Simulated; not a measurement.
Molecular dynamics of Sr₃LiIrO₆

Input file:

```yaml
accuracy: low
crystal:
  lattice:
    - [4.914105, 2.83716, 3.788926]
    - [-4.914105, 2.83716, 3.788926]
    - [0.0, -5.67432, 3.788926]
  atoms:
    - { symbol: Li, position: [0.2555773, 0.28079643, 0.26778015] }
    - { symbol: Li, position: [0.71776102, 0.80106199, 0.72716573] }
    - { symbol: Sr, position: [0.58504366, 0.9203353, 0.2403299] }
    - { symbol: Sr, position: [0.25518636, 0.60565995, 0.89269814] }
    - { symbol: Sr, position: [0.88363246, 0.29612279, 0.5977429] }
    - { symbol: Sr, position: [0.39178089, 0.11774858, 0.74120348] }
    - { symbol: Sr, position: [0.72738794, 0.43172291, 0.09681834] }
    - { symbol: Sr, position: [0.08190564, 0.77758525, 0.40275383] }
    - { symbol: Ir, position: [0.00164752, 0.02107285, 0.01099671] }
    - { symbol: Ir, position: [0.48677498, 0.51611849, 0.50744162] }
    - { symbol: O, position: [0.26737735, 0.93946961, 0.06633831] }
    - { symbol: O, position: [0.12666763, 0.30479523, 0.93176718] }
    - { symbol: O, position: [0.98888451, 0.11896505, 0.2734457] }
    - { symbol: O, position: [0.414925, 0.58701753, 0.20774896] }
    - { symbol: O, position: [0.53461849, 0.24972752, 0.40622089] }
    - { symbol: O, position: [0.22142924, 0.41763128, 0.56375626] }
    - { symbol: O, position: [0.72831824, 0.06220322, 0.91299651] }
    - { symbol: O, position: [0.87426271, 0.75488963, 0.09619449] }
    - { symbol: O, position: [0.04359195, 0.90592257, 0.73271619] }
    - { symbol: O, position: [0.59266506, 0.44824761, 0.77910142] }
    - { symbol: O, position: [0.42600143, 0.78946337, 0.6080024] }
    - { symbol: O, position: [0.73516652, 0.62129613, 0.48470522] }
basis:
  ecutwfc: 420.0
kpoints:
  mp_grid: { grid: [1, 1, 1] }
hamiltonian:
  xc: pbe
scf:
  occupations: { method: fermi_dirac, width: 0.05 }
  lower_state_search: "off"
md:
  timestep: 1.5
  n_steps: 320
  ensemble: nve
  temperature: 1170.0
  initial_velocities: maxwell_boltzmann
  seed: 981680
```

Command:

```bash
$ dft run input.yaml --threads 1 --pin off --max-ram 3072MiB --backend cpu --events-out ev --progress --plain --runs-dir out
```

It goes on from the last frame of an earlier run, with new velocities.

Output, in part (step lines):

```
md step     0: t =     0.00 fs  T =  1170.0 K  F+E_penalty+E_count = -52369.07368813 eV  E_kin = 3.175918 eV  conserved = -52365.89776996 eV  (17 SCF iters)
md step     1: t =     1.50 fs  T =  1149.8 K  F+E_penalty+E_count = -52369.01861348 eV  E_kin = 3.121029 eV  conserved = -52365.89758461 eV  (17 SCF iters)
md step     2: t =     3.00 fs  T =  1129.9 K  F+E_penalty+E_count = -52368.96450050 eV  E_kin = 3.067039 eV  conserved = -52365.89746105 eV  (18 SCF iters)
md step     3: t =     4.50 fs  T =  1111.6 K  F+E_penalty+E_count = -52368.91482011 eV  E_kin = 3.017471 eV  conserved = -52365.89734880 eV  (18 SCF iters)
md step     4: t =     6.00 fs  T =  1096.2 K  F+E_penalty+E_count = -52368.87281524 eV  E_kin = 2.975589 eV  conserved = -52365.89722641 eV  (19 SCF iters)
md step     5: t =     7.50 fs  T =  1084.8 K  F+E_penalty+E_count = -52368.84171127 eV  E_kin = 2.944573 eV  conserved = -52365.89713835 eV  (10 SCF iters)
md step     6: t =     9.00 fs  T =  1078.2 K  F+E_penalty+E_count = -52368.82398514 eV  E_kin = 2.926796 eV  conserved = -52365.89718916 eV  (7 SCF iters)
md step     7: t =    10.50 fs  T =  1076.6 K  F+E_penalty+E_count = -52368.81984624 eV  E_kin = 2.922359 eV  conserved = -52365.89748714 eV  (7 SCF iters)
[... lines left out ...]
md step   320: t =   480.00 fs  T =   958.0 K  F+E_penalty+E_count = -52368.49670800 eV  E_kin = 2.600442 eV  conserved = -52365.89626618 eV  (17 SCF iters)
```

The steps, from the saved trajectory:

| time (fs) | T (K) | potential energy less start (eV) | conserved less start (meV/atom) |
| --- | --- | --- | --- |
| 0.0 | 1170 | 0.000 | 0.00 |
| 15.0 | 1082 | 0.238 | -0.08 |
| 30.0 | 937 | 0.632 | -0.01 |
| 45.0 | 987 | 0.496 | -0.06 |
| 60.0 | 1018 | 0.411 | -0.09 |
| 75.0 | 941 | 0.622 | -0.04 |
| 90.0 | 963 | 0.561 | 0.00 |
| 105.0 | 965 | 0.556 | 0.06 |
| 120.0 | 1095 | 0.201 | -0.09 |
| 135.0 | 1025 | 0.395 | 0.02 |
| 150.0 | 991 | 0.486 | 0.04 |
| 165.0 | 1010 | 0.436 | 0.04 |
| 180.0 | 978 | 0.523 | 0.04 |
| 195.0 | 848 | 0.874 | 0.03 |
| 210.0 | 891 | 0.758 | 0.03 |
| 225.0 | 979 | 0.522 | 0.09 |
| 240.0 | 1201 | -0.086 | -0.03 |
| 255.0 | 914 | 0.697 | 0.05 |
| 270.0 | 976 | 0.528 | 0.07 |
| 285.0 | 1043 | 0.344 | -0.02 |
| 300.0 | 945 | 0.611 | -0.05 |
| 315.0 | 778 | 1.066 | 0.13 |
| 330.0 | 1148 | 0.059 | -0.05 |
| 345.0 | 1033 | 0.372 | 0.06 |
| 360.0 | 863 | 0.834 | 0.07 |
| 375.0 | 933 | 0.644 | 0.08 |
| 390.0 | 1175 | -0.016 | -0.05 |
| 405.0 | 952 | 0.593 | 0.06 |
| 420.0 | 894 | 0.752 | 0.08 |
| 435.0 | 1002 | 0.455 | 0.02 |
| 450.0 | 1005 | 0.449 | -0.01 |
| 465.0 | 894 | 0.750 | 0.02 |
| 480.0 | 958 | 0.577 | 0.07 |

All steps were run. The conserved energy stayed within 0.15 meV per atom of its start (net change 0.068 meV per atom), so the integration is sound. A run of 0.48 ps of so small a system gives no equilibrium averages. Limits of this set-up: coarse k mesh, low accuracy level.

Mean squared displacements from the first frame to the last, about the centre of mass: Li 0.31 Å², Sr 0.10 Å², Ir 0.01 Å², O 0.13 Å².

Last frame:

```xyz
22
Lattice="4.9141 2.8372 3.7889 -4.9141 2.8372 3.7889 0.0000 -5.6743 3.7889" Properties=species:S:1:pos:R:3
Li -0.568 0.340 2.928
Li -0.090 -0.104 8.841
Sr -1.405 2.903 6.436
Sr -1.977 -2.484 6.487
Sr 3.000 -0.248 6.671
Sr 1.017 -2.791 4.973
Sr 1.782 2.642 4.764
Sr -3.273 0.242 4.865
Ir -0.103 -0.048 0.082
Ir -0.142 0.058 5.818
O -3.440 2.669 5.065
O -1.129 -4.361 4.965
O 3.867 1.307 4.941
O -1.008 1.506 4.382
O 1.541 0.043 4.524
O -1.287 -1.274 4.333
O 3.267 -2.888 6.405
O 0.797 4.415 6.396
O -4.268 -1.216 6.566
O 0.686 -1.417 7.078
O -1.895 -0.082 6.936
O 0.442 1.434 7.170
```

The run took 13 min on 1 thread of Arm Neoverse V2 (shared host), peak memory 0.45 GiB.
